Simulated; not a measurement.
**Bi2O3: a point defect seen from the nuclei (P on an O site)**

Aim: the field gradients at and around a point defect: P on an O site in Bi2O3, cell charge -1. Planned: a single point, then a relaxation, then a check of xc_grid.

Method: DFT, PBE, plane-wave PAW, default files, scalar-relativistic, as far as a step names no other.

**1. The starting structure**

The structure is triclinic, space group P1 (No. 1). The conventional cell has a = 8.730 Å, b = 8.730 Å, c = 8.730 Å, α = 109.47°, β = 109.47°, γ = 109.47°. Bi (site symmetry 1) has 1 P at 2.20 Å and 3 O at 2.20 to 2.25 Å as nearest neighbours. Bi (site symmetry 1) is surrounded by 4 O at 2.20 to 2.25 Å. Only part of the 30 independent sites is listed.

As a file:

```
CELL_PARAMETERS angstrom
-5.04000 5.04000 5.04000
5.04000 -5.04000 5.04000
5.04000 5.04000 -5.04000
ATOMIC_POSITIONS crystal
Bi 0.20000 0.34000 0.50000
Bi 0.84000 0.70000 0.50000
Bi 0.80000 0.30000 0.14000
Bi 0.16000 0.66000 0.86000
Bi 0.50000 0.20000 0.34000
Bi 0.50000 0.84000 0.70000
Bi 0.14000 0.80000 0.30000
Bi 0.86000 0.16000 0.66000
Bi 0.34000 0.50000 0.20000
Bi 0.70000 0.50000 0.84000
Bi 0.30000 0.14000 0.80000
Bi 0.66000 0.86000 0.16000
P 0.29000 0.57000 0.44000
O 0.13000 0.85000 0.56000
O 0.71000 0.15000 0.28000
O 0.87000 0.43000 0.72000
O 0.44000 0.29000 0.57000
O 0.56000 0.13000 0.85000
O 0.28000 0.71000 0.15000
O 0.72000 0.87000 0.43000
O 0.57000 0.44000 0.29000
O 0.85000 0.56000 0.13000
O 0.15000 0.28000 0.71000
O 0.43000 0.72000 0.87000
O 0.00000 0.19000 0.19000
O 0.00000 0.81000 0.81000
O 0.19000 0.00000 0.19000
O 0.81000 0.00000 0.81000
O 0.19000 0.19000 0.00000
O 0.81000 0.81000 0.00000
```

Atom 13 of the input is the impurity.

**2. Gradients at the starting positions**

input.yaml reads:

```yaml
crystal:
  lattice:
    - [-5.04, 5.04, 5.04]
    - [5.04, -5.04, 5.04]
    - [5.04, 5.04, -5.04]
  atoms:
    - { symbol: Bi, position: [0.2, 0.34, 0.5] }
    - { symbol: Bi, position: [0.84, 0.7, 0.5] }
    - { symbol: Bi, position: [0.8, 0.3, 0.14] }
    - { symbol: Bi, position: [0.16, 0.66, 0.86] }
    - { symbol: Bi, position: [0.5, 0.2, 0.34] }
    - { symbol: Bi, position: [0.5, 0.84, 0.7] }
    - { symbol: Bi, position: [0.14, 0.8, 0.3] }
    - { symbol: Bi, position: [0.86, 0.16, 0.66] }
    - { symbol: Bi, position: [0.34, 0.5, 0.2] }
    - { symbol: Bi, position: [0.7, 0.5, 0.84] }
    - { symbol: Bi, position: [0.3, 0.14, 0.8] }
    - { symbol: Bi, position: [0.66, 0.86, 0.16] }
    - { symbol: P, position: [0.29, 0.57, 0.44] }
    - { symbol: O, position: [0.13, 0.85, 0.56] }
    - { symbol: O, position: [0.71, 0.15, 0.28] }
    - { symbol: O, position: [0.87, 0.43, 0.72] }
    - { symbol: O, position: [0.44, 0.29, 0.57] }
    - { symbol: O, position: [0.56, 0.13, 0.85] }
    - { symbol: O, position: [0.28, 0.71, 0.15] }
    - { symbol: O, position: [0.72, 0.87, 0.43] }
    - { symbol: O, position: [0.57, 0.44, 0.29] }
    - { symbol: O, position: [0.85, 0.56, 0.13] }
    - { symbol: O, position: [0.15, 0.28, 0.71] }
    - { symbol: O, position: [0.43, 0.72, 0.87] }
    - { symbol: O, position: [0.0, 0.19, 0.19] }
    - { symbol: O, position: [0.0, 0.81, 0.81] }
    - { symbol: O, position: [0.19, 0.0, 0.19] }
    - { symbol: O, position: [0.81, 0.0, 0.81] }
    - { symbol: O, position: [0.19, 0.19, 0.0] }
    - { symbol: O, position: [0.81, 0.81, 0.0] }
total_charge: -1
kpoints:
  mp_grid: { grid: [3, 3, 3] }
scf:
  occupations: { method: fermi_dirac, width: 0.01 }
hamiltonian:
  xc: pbe
  pseudopotentials: { kind: paw }
output:
  forces: true
  stress: true
  populations: true
  efg:
    quadrupole_moments_barn: { Bi: -0.516, O: -0.02558 }
    contact_densities: true
  write_density: true
  write_potential: true
  elf: true
  volumetric_format: npy
```

Run with:

```
$ dft run input.yaml --threads 4 --pin off --max-ram 8192MiB --backend cpu --events-out ev --progress --plain --runs-dir out
```

Output:

```text
Warning: RAYON_NUM_THREADS=4 ignored (pool sized by the plan → 4); use --threads N
Bi: output.efg is read without spin–orbit coupling, which moves field gradients at and beside such atoms by some per cent and up to a factor of two; PAW files take it under magnetization.noncollinear and magnetization.spin_orbit
Engine: dft, x86_64-unknown-linux-gnu
Pseudopotentials: kind: paw
Pseudopotential: Bi, paw, valence charge 15, recommended cutoff 420 eV (normal), Bi.paw
Pseudopotential: P, paw, valence charge 5, recommended cutoff 420 eV (normal), P.paw
Pseudopotential: O, paw, valence charge 6, recommended cutoff 420 eV (normal), O.paw
Functional definition: PBE
  parameter kappa = 0.804
  parameter beta = 0.06672455060314922
  exchange = pbe_x(kappa = kappa, mu = beta*pi^2/3)
  correlation = pbe_c(beta = beta)
Crystal: 30 atoms, lattice volume = 512.096 Å³
Basis set: ecut = 420 eV, 10005 PW (Γ), exchange–correlation on 120×120×120 points (8 copies of the dense FFT grid, shifted against one another)
Bands: 174, of which v1, the nominal top of the filled ones, is band 144 counted from 1 (143 counted from 0)
Symmetry: 1 space group operations
Space group: P1 (ITA 1), of the structure as read, at distance tolerance 8.0e-5 Å
k-points: 14 of 27 (time reversal used)
Non-local potential: Bi, projectors of the file, l = 0: 2, l = 1: 2, l = 2: 2, l = 3: 2
Non-local potential: P, projectors of the file, l = 0: 2, l = 1: 2, l = 2: 2
Non-local potential: O, projectors of the file, l = 0: 2, l = 1: 2, l = 2: 1
PAW form: soft (Blöchl's): semilocal exchange-correlation on the pseudo side does not see the compensation charge
PAW one-centre angular grid: Bi, 590 points (default); XC on 64 Gauss nodes
PAW one-centre angular grid: P, 110 points (default); XC on 64 Gauss nodes
PAW one-centre angular grid: O, 110 points (default); XC on 64 Gauss nodes
Initial density: superposition of atomic densities (neutral atoms scaled as one to the charged cell's electrons: chi_scale 0, normalization atom), corrected by the library's trained network
Initial wavefunctions: pseudopotential atomic-orbital guess
Functional: x = pbe(κ = 0.804, μ = 0.2195149727645171), c = pbe(β = 0.06672455060314922)
SCF iter   1: F=—  HF=-159118.487290 eV  |F-HF|=—  |Δ(HF+E_count)|=         —  Δρ=9.60e-3  dr2=4.77e-1  ethr=1.77e-3  ⟨swp⟩=8.0  Hψ=10874  notcnv=0  defer=14
preconditioner: auto → Resta (q_TF=auto, 2.479 Å⁻¹)  ε∞=3.7  [insulator: Δε(μ)=0.294 eV  Ē_g=17.090 eV  σ=0.010 eV  W_gap=1.00  n_scr=134 (ndim 8)  ℏωp=27.8 eV  f_vac=0.035  D(μ)=0.00/eV (n_scr^D=0)  ε∞_Penn≈3.7]
SCF iter   2: F=—  HF=-159118.382836 eV  |F-HF|=—  |Δ(HF+E_count)|=   1.04e-1  Δρ=5.97e-3  dr2=1.82e-1  ethr=1.66e-4  ⟨swp⟩=3.4  Hψ=5232  notcnv=0  defer=338
SCF iter   3: F=—  HF=-159118.369352 eV  |F-HF|=—  |Δ(HF+E_count)|=   1.35e-2  Δρ=4.85e-3  dr2=1.68e-1  ethr=6.33e-5  ⟨swp⟩=3.1  Hψ=3277  notcnv=0  defer=338
SCF iter   4: F=—  HF=-159118.348876 eV  |F-HF|=—  |Δ(HF+E_count)|=   2.05e-2  Δρ=1.31e-3  dr2=1.04e-2  ethr=5.85e-5  ⟨swp⟩=2.7  Hψ=3219  notcnv=0  defer=338
SCF iter   5: F=—  HF=-159118.347837 eV  |F-HF|=—  |Δ(HF+E_count)|=   1.04e-3  Δρ=6.37e-4  dr2=2.55e-3  ethr=3.60e-6  ⟨swp⟩=2.8  Hψ=3478  notcnv=0  defer=338
SCF iter   6: F=—  HF=-159118.347993 eV  |F-HF|=—  |Δ(HF+E_count)|=   1.56e-4  Δρ=5.77e-4  dr2=2.15e-3  ethr=8.87e-7  ⟨swp⟩=2.5  Hψ=3289  notcnv=0  defer=338
SCF iter   7: F=—  HF=-159118.347861 eV  |F-HF|=—  |Δ(HF+E_count)|=   1.32e-4  Δρ=1.30e-4  dr2=8.44e-5  ethr=7.45e-7  ⟨swp⟩=2.2  Hψ=2663  notcnv=0  defer=338
SCF iter   8: F=—  HF=-159118.348407 eV  |F-HF|=—  |Δ(HF+E_count)|=   5.45e-4  Δρ=9.45e-5  dr2=5.30e-5  ethr=2.93e-8  ⟨swp⟩=3.1  Hψ=4588  notcnv=0  defer=338
SCF iter   9: F=—  HF=-159118.348409 eV  |F-HF|=—  |Δ(HF+E_count)|=   2.37e-6  Δρ=3.45e-5  dr2=7.56e-6  ethr=1.84e-8  ⟨swp⟩=2.2  Hψ=2881  notcnv=0  defer=338
SCF iter  10: F=—  HF=-159118.348412 eV  |F-HF|=—  |Δ(HF+E_count)|=   3.24e-6  Δρ=2.63e-5  dr2=4.14e-6  ethr=2.62e-9  ⟨swp⟩=2.6  Hψ=3215  notcnv=0  defer=338
SCF iter  11: F=—  HF=-159118.348413 eV  |F-HF|=—  |Δ(HF+E_count)|=   4.06e-7  Δρ=1.37e-5  dr2=1.11e-6  ethr=1.44e-9  ⟨swp⟩=2.6  Hψ=3188  notcnv=0  defer=338
SCF iter  12: F=—  HF=-159118.348413 eV  |F-HF|=—  |Δ(HF+E_count)|=   1.43e-7  Δρ=4.38e-6  dr2=1.16e-7  ethr=3.87e-10  ⟨swp⟩=2.9  Hψ=2877  notcnv=0  defer=338
SCF iter  13: F=—  HF=-159118.348413 eV  |F-HF|=—  |Δ(HF+E_count)|=   1.21e-7  Δρ=6.34e-6  dr2=2.79e-7  ethr=3.47e-11  ⟨swp⟩=17.9  Hψ=21385  notcnv=0  recentre
SCF iter  14: F=-159118.348413 eV  HF=-159118.348413 eV  |F-HF|=2.62e-10  |Δ(HF+E_count)|=   1.81e-8  Δρ=1.57e-6  dr2=1.47e-8  ethr=3.47e-11  ⟨swp⟩=8.0  Hψ=16138  notcnv=0
SCF 1 converged in 14 iterations: F = -159118.348413 eV  dr2 = 1.47e-8
SCF converged after 14 iterations
Free energy (F): -159118.348413 eV
Harris-Foulkes:  -159118.348413 eV  (|F-HF|=2.62e-10)
Internal energy: -159118.348412 eV  (E = F + TS)
E sigma→0 (E₀):  -159118.348412 eV
Entropy (-TS):   -0.000001 eV (-0.000 meV/atom)
Fermi energy:    10.790751 eV
--- Per-component energies (eV) ---
  E_band       = -1025.286275
  E_kinetic    = 6716.357036
  E_local      = -23722.548237  (includes V_loc(G=0)·N_el)
  E_nonlocal   = 7631.750697
  E_hartree    = 7914.091841
  E_xc         = -3164.680815
  E_vxc        = -3433.339759  (∫ρ·V_xc dr)
  E_paw        = -131211.091167  (= ΣΔE_a)
  E_vpaw       = -4045.724209  (= ΣTr[D̂ρ^β])
  E_aug_tail   = 0.034884  (compensation charges beyond the density's cutoff)
  E_ewald      = -23282.262650
  E_smearing   = -0.000001  (= −TS)
  E_closure    = 0.000000  (closes the sum)
  E_deformation_potential = -15.802325  (in the stress; not in F)
  Σ components = -159118.348413   (vs F -159118.348413, Δ=0.00e0)
--- Forces (eV/Å), atoms counted from 1 ---
  atom   1  Bi    -3.00498163     0.93836603    -5.52108961
  atom   2  Bi     1.40118060     1.82333510     0.16595876
  atom   3  Bi    -1.39396325     2.03370372    -0.25872999
  atom   4  Bi     1.35451972    -1.74502727    -0.27621502
  atom   5  Bi     0.45895122    -1.50023310    -1.97304235
  atom   6  Bi     4.46102157     4.44627187     4.73848986
  atom   7  Bi    -0.35106313    -1.58686017     1.95446242
  atom   8  Bi    -0.36681757     1.45485355    -1.83878442
  atom   9  Bi    -6.96783606    -1.47504739     2.25844133
  atom  10  Bi     1.86437810     0.19060701     1.38396215
  atom  11  Bi     2.03658525    -0.38040578    -1.39875178
  atom  12  Bi    -2.07532733    -0.38918861     1.35449896
  atom  13  P      0.70262330    -5.04916163     0.00657858
  atom  14  O      1.26190615     0.79707093     0.33687762
  atom  15  O     -1.03803802     0.68970651    -0.25345871
  atom  16  O      1.11867505    -0.78695747    -0.27956427
  atom  17  O      0.13022392    -0.55966021    -0.63292629
  atom  18  O      0.85747501     0.80567327     1.23209808
  atom  19  O     -0.04341880    -1.52478611     0.85404267
  atom  20  O     -0.22910905     1.20381672    -0.59907660
  atom  21  O     -0.98893963     0.71034018    -1.18444064
  atom  22  O      0.78885897     0.33265139     1.08830770
  atom  23  O      1.21879547    -0.08220808    -1.37272441
  atom  24  O     -0.57904641     0.16707421     0.48630970
  atom  25  O      1.51170269    -0.55288695    -0.22819732
  atom  26  O     -1.67757791    -0.04164059     0.05659213
  atom  27  O     -0.07269234     1.70447433     0.27638926
  atom  28  O     -0.09817803    -1.67009082     0.02612993
  atom  29  O     -0.29341198     0.04211934     1.32022353
  atom  30  O      0.01351912     0.00408598    -1.72238679
  max |Σ_I F_I| component: 2.55e-5 eV/Å
--- Stress (GPa, compression-positive) ---
       19.643722       1.889654       0.875739
        1.889654      16.610614      -2.205225
        0.875739      -2.205225      19.859784
  P = ⅓ Tr σ = 18.7047 GPa (187.047 kbar)
--- PAW observables at the nuclei: V_zz in 10²¹ V/m², potentials from the cell's mean, atoms counted from 1 ---
  atom   1  Bi V_zz =   -55.699672   η = 0.3558   by run symmetry: allowed   C_q = +694.9550 MHz
            electrostatic potential = -17830.956599 V   contact ρ = 17906634.100573 e/Å³
  atom   2  Bi V_zz =   -30.125672   η = 0.4130   by run symmetry: allowed   C_q = +375.8727 MHz
            electrostatic potential = -17830.683417 V   contact ρ = 17906729.807958 e/Å³
  atom   3  Bi V_zz =   -29.282641   η = 0.2085   by run symmetry: allowed   C_q = +365.3544 MHz
            electrostatic potential = -17830.750969 V   contact ρ = 17906720.143074 e/Å³
  atom   4  Bi V_zz =   -29.491685   η = 0.3352   by run symmetry: allowed   C_q = +367.9626 MHz
            electrostatic potential = -17830.705773 V   contact ρ = 17906725.849311 e/Å³
  atom   5  Bi V_zz =   -29.264084   η = 0.3727   by run symmetry: allowed   C_q = +365.1228 MHz
            electrostatic potential = -17830.738096 V   contact ρ = 17906717.884339 e/Å³
  atom   6  Bi V_zz =   -63.003084   η = 0.4852   by run symmetry: allowed   C_q = +786.0784 MHz
            electrostatic potential = -17830.841435 V   contact ρ = 17906601.716135 e/Å³
  atom   7  Bi V_zz =   -30.790770   η = 0.3466   by run symmetry: allowed   C_q = +384.1710 MHz
            electrostatic potential = -17830.787978 V   contact ρ = 17906730.265782 e/Å³
  atom   8  Bi V_zz =   -28.379139   η = 0.2028   by run symmetry: allowed   C_q = +354.0815 MHz
            electrostatic potential = -17830.685481 V   contact ρ = 17906727.419081 e/Å³
  atom   9  Bi V_zz =   -66.533747   η = 0.6964   by run symmetry: allowed   C_q = +830.1299 MHz
            electrostatic potential = -17831.160484 V   contact ρ = 17906538.241707 e/Å³
  atom  10  Bi V_zz =   -31.842074   η = 0.3268   by run symmetry: allowed   C_q = +397.2880 MHz
            electrostatic potential = -17830.737522 V   contact ρ = 17906737.229126 e/Å³
  atom  11  Bi V_zz =   -32.036970   η = 0.4216   by run symmetry: allowed   C_q = +399.7197 MHz
            electrostatic potential = -17830.711432 V   contact ρ = 17906732.176119 e/Å³
  atom  12  Bi V_zz =   -30.059525   η = 0.3534   by run symmetry: allowed   C_q = +375.0474 MHz
            electrostatic potential = -17830.754669 V   contact ρ = 17906744.592896 e/Å³
  atom  13  P  V_zz =    +2.494134   η = 0.6039   by run symmetry: allowed
            electrostatic potential = -1500.157897 V   contact ρ = 16023.211615 e/Å³
  atom  14  O  V_zz =    +5.091739   η = 0.6871   by run symmetry: allowed   C_q = -3.1494 MHz
            electrostatic potential = -627.376908 V   contact ρ = 2160.982131 e/Å³
  atom  15  O  V_zz =    +4.445145   η = 0.7414   by run symmetry: allowed   C_q = -2.7494 MHz
            electrostatic potential = -627.429277 V   contact ρ = 2161.098004 e/Å³
  atom  16  O  V_zz =    +4.818382   η = 0.5928   by run symmetry: allowed   C_q = -2.9803 MHz
            electrostatic potential = -627.387083 V   contact ρ = 2161.088128 e/Å³
  atom  17  O  V_zz =    +4.809786   η = 0.6767   by run symmetry: allowed   C_q = -2.9750 MHz
            electrostatic potential = -627.546739 V   contact ρ = 2161.096916 e/Å³
  atom  18  O  V_zz =    +5.470999   η = 0.2786   by run symmetry: allowed   C_q = -3.3839 MHz
            electrostatic potential = -627.489889 V   contact ρ = 2161.951168 e/Å³
  atom  19  O  V_zz =    +4.638797   η = 0.4755   by run symmetry: allowed   C_q = -2.8692 MHz
            electrostatic potential = -627.464714 V   contact ρ = 2161.158860 e/Å³
  atom  20  O  V_zz =    +5.117203   η = 0.5027   by run symmetry: allowed   C_q = -3.1651 MHz
            electrostatic potential = -627.417848 V   contact ρ = 2161.175931 e/Å³
  atom  21  O  V_zz =    +4.828334   η = 0.6648   by run symmetry: allowed   C_q = -2.9864 MHz
            electrostatic potential = -627.496238 V   contact ρ = 2161.277023 e/Å³
  atom  22  O  V_zz =    +4.792375   η = 0.6637   by run symmetry: allowed   C_q = -2.9642 MHz
            electrostatic potential = -627.412276 V   contact ρ = 2161.118725 e/Å³
  atom  23  O  V_zz =    +5.392764   η = 0.7862   by run symmetry: allowed   C_q = -3.3355 MHz
            electrostatic potential = -627.479451 V   contact ρ = 2161.663100 e/Å³
  atom  24  O  V_zz =    +4.636775   η = 0.4510   by run symmetry: allowed   C_q = -2.8679 MHz
            electrostatic potential = -627.534341 V   contact ρ = 2161.194338 e/Å³
  atom  25  O  V_zz =    +9.058904   η = 0.7923   by run symmetry: allowed   C_q = -5.6031 MHz
            electrostatic potential = -628.661860 V   contact ρ = 2163.040295 e/Å³
  atom  26  O  V_zz =    +8.609965   η = 0.3904   by run symmetry: allowed   C_q = -5.3254 MHz
            electrostatic potential = -628.549128 V   contact ρ = 2162.859153 e/Å³
  atom  27  O  V_zz =    +8.555850   η = 0.3616   by run symmetry: allowed   C_q = -5.2920 MHz
            electrostatic potential = -628.658567 V   contact ρ = 2162.788183 e/Å³
  atom  28  O  V_zz =   +10.880194   η = 0.5963   by run symmetry: allowed   C_q = -6.7296 MHz
            electrostatic potential = -628.452108 V   contact ρ = 2163.209669 e/Å³
  atom  29  O  V_zz =    +8.613947   η = 0.4518   by run symmetry: allowed   C_q = -5.3279 MHz
            electrostatic potential = -628.611909 V   contact ρ = 2162.944914 e/Å³
  atom  30  O  V_zz =    +8.666170   η = 0.4004   by run symmetry: allowed   C_q = -5.3602 MHz
            electrostatic potential = -628.620675 V   contact ρ = 2162.849618 e/Å³
--- Band table (eV; the first three rows and the last of 14) ---
[... 4 lines left out ...]
--- Löwdin populations: 30 sites ---
  site symbol       q [e]
     0     Bi     13.9454
     1     Bi     13.7469
     2     Bi     13.7695
     3     Bi     13.7497
     4     Bi     13.7557
     5     Bi     13.9210
     6     Bi     13.7779
     7     Bi     13.7571
     8     Bi     13.9909
     9     Bi     13.7561
    10     Bi     13.7464
    11     Bi     13.7438
    12      P      5.3085
    13      O      6.8351
    14      O      6.8332
    15      O      6.8325
    16      O      6.8405
    17      O      6.8271
    18      O      6.8289
    19      O      6.8295
    20      O      6.8311
    21      O      6.8308
    22      O      6.8196
    23      O      6.8425
    24      O      6.7060
    25      O      6.6992
    26      O      6.6980
    27      O      6.6836
    28      O      6.6948
    29      O      6.7001
  spilling = 0.005897 (of n_electrons = 288.000000)
```

Wall time 1.7 min (4 threads of Intel Xeon Platinum 8175M at 2.50GHz (Skylake/Cascade Lake), shared host); peak memory 2.5 GiB.

At the end: gap on the mesh 0.22 eV, largest force 7.882 eV/Å, pressure 18.7 GPa.

Site by site (atoms counted from 1): 11 of 30, those nearest the defect, the farthest of each element and the two largest gradients.

| site | atoms | distance from the defect (Å) | V_zz (10²¹ V/m²) | η | C_Q (MHz) |
| --- | --- | --- | --- | --- | --- |
| P | 13 | 0.00 | 2.49 | 0.60 | – |
| Bi1 | 1 | 2.20 | -55.7 | 0.36 | 695 (²⁰⁹Bi) |
| Bi6 | 6 | 2.20 | -63.0 | 0.49 | 786 (²⁰⁹Bi) |
| Bi9 | 9 | 2.21 | -66.5 | 0.70 | 830 (²⁰⁹Bi) |
| O25 | 25 | 2.84 | 9.06 | 0.79 | -5.60 (¹⁷O) |
| Bi7 | 7 | 3.09 | -30.8 | 0.35 | 384 (²⁰⁹Bi) |
| O24 | 24 | 3.15 | 4.64 | 0.45 | -2.87 (¹⁷O) |
| O19 | 19 | 3.15 | 4.64 | 0.48 | -2.87 (¹⁷O) |
| O14 | 14 | 3.25 | 5.09 | 0.69 | -3.15 (¹⁷O) |
| O16 | 16 | 5.09 | 4.82 | 0.59 | -2.98 (¹⁷O) |
| Bi12 | 12 | 5.17 | -30.1 | 0.35 | 375 (²⁰⁹Bi) |

Conventions: |V_zz| ≥ |V_yy| ≥ |V_xx|, η = (V_xx − V_yy)/V_zz, C_Q = eQV_zz/h. Q values from Pyykkö, Mol. Phys. 116, 1328 (2018). A dash under C_Q marks elements without a common quadrupolar isotope.

Direction of the V_zz axis (Cartesian unit vector):

| site | atom | x | y | z |
| --- | --- | --- | --- | --- |
| Bi1 | 1 | 0.09 | -0.40 | 0.91 |
| Bi2 | 2 | 0.52 | 0.83 | 0.21 |
| Bi3 | 3 | -0.54 | 0.82 | -0.19 |
| Bi4 | 4 | -0.50 | 0.84 | 0.23 |
| Bi5 | 5 | -0.18 | 0.49 | 0.85 |
| Bi6 | 6 | 0.76 | 0.45 | 0.48 |
| Bi7 | 7 | -0.15 | -0.54 | 0.83 |
| Bi8 | 8 | 0.21 | -0.52 | 0.83 |
| Bi9 | 9 | 0.70 | 0.24 | -0.67 |
| Bi10 | 10 | 0.83 | 0.19 | 0.53 |

Density in a lattice plane of the grid's cell (edges 8.73 and 8.73 Å, at 0.290 of the third edge), which holds Bi and P and O.

Values in e/Å³, 12 rows by 12 columns:
```
0.04 0.24 0.72 0.36 0.09 0.05 0.03 0.11 0.60 0.82 0.17 0.03
0.17 3.22 6.00 0.79 0.21 0.13 0.05 0.19 0.54 0.30 0.06 0.03
0.42 4.86 4.21 0.37 0.28 0.13 0.07 0.18 0.22 0.08 0.04 0.07
0.26 0.56 0.28 0.11 0.18 0.33 0.19 0.10 0.09 0.09 0.09 0.17
0.08 0.06 0.08 0.19 1.06 2.27 0.45 0.31 0.29 0.16 0.11 0.14
0.07 0.05 0.17 0.41 1.72 1.44 0.81 0.64 0.67 0.17 0.11 0.13
0.12 0.07 0.12 0.17 0.28 0.38 0.75 0.27 0.55 0.16 0.31 0.39
0.19 0.30 0.14 0.06 0.07 0.25 0.80 0.65 0.18 0.16 0.39 0.29
0.66 0.98 0.18 0.04 0.08 0.64 2.63 0.68 0.30 0.82 0.30 0.14
0.43 0.29 0.09 0.14 0.31 3.59 5.43 0.73 3.42 5.63 0.31 0.11
0.07 0.06 0.24 0.88 0.48 1.23 0.83 0.30 1.70 0.88 0.11 0.05
0.02 0.07 0.43 0.66 0.18 0.14 0.08 0.08 0.26 0.42 0.17 0.04
```
Columns run along the first of these edges and rows up along the second, over one cell in 12 and 12 even steps from the bottom left corner. Atoms in the plane (fractional): Bi at (0.14, 0.80), P at (0.57, 0.44), O at (0.71, 0.15).

ELF in the same plane.

Ten even steps from '0' (0.01) to '9' (0.81):
```
012334320000001234554200
134444310110001234443100
355224422441001222221000
452313425651002332110001
352135235420012332000001
245553112122101110000111
134431012455311111111232
111100124555434543211222
000022234444589985210111
100134334445984697311122
300123234448800398324555
210001122369612895245665
233210001268998752234543
577521000245654211222222
888620001244444137863114
886310012442143399995015
553102542431243795894014
210148973344543899962012
000379973356522576321000
001468752234200122343200
```
Columns run along the first of these edges and rows up along the second, over one cell in 24 and 20 even steps from the bottom left corner. Atoms in the plane (fractional): Bi at (0.14, 0.80), P at (0.57, 0.44), O at (0.71, 0.15).

Both are smooth fields of the valence electrons: close to the nuclei they are not physical.

The highest ELF values outside the cores: 0.89 beside P, off the lines to its neighbours, 0.9 Å from P; 0.87 in the shell around O, 0.6 Å from O; 0.87 beside O, off the lines to its neighbours, 0.5 Å from O.

(Part 1 of 3 ends here.)
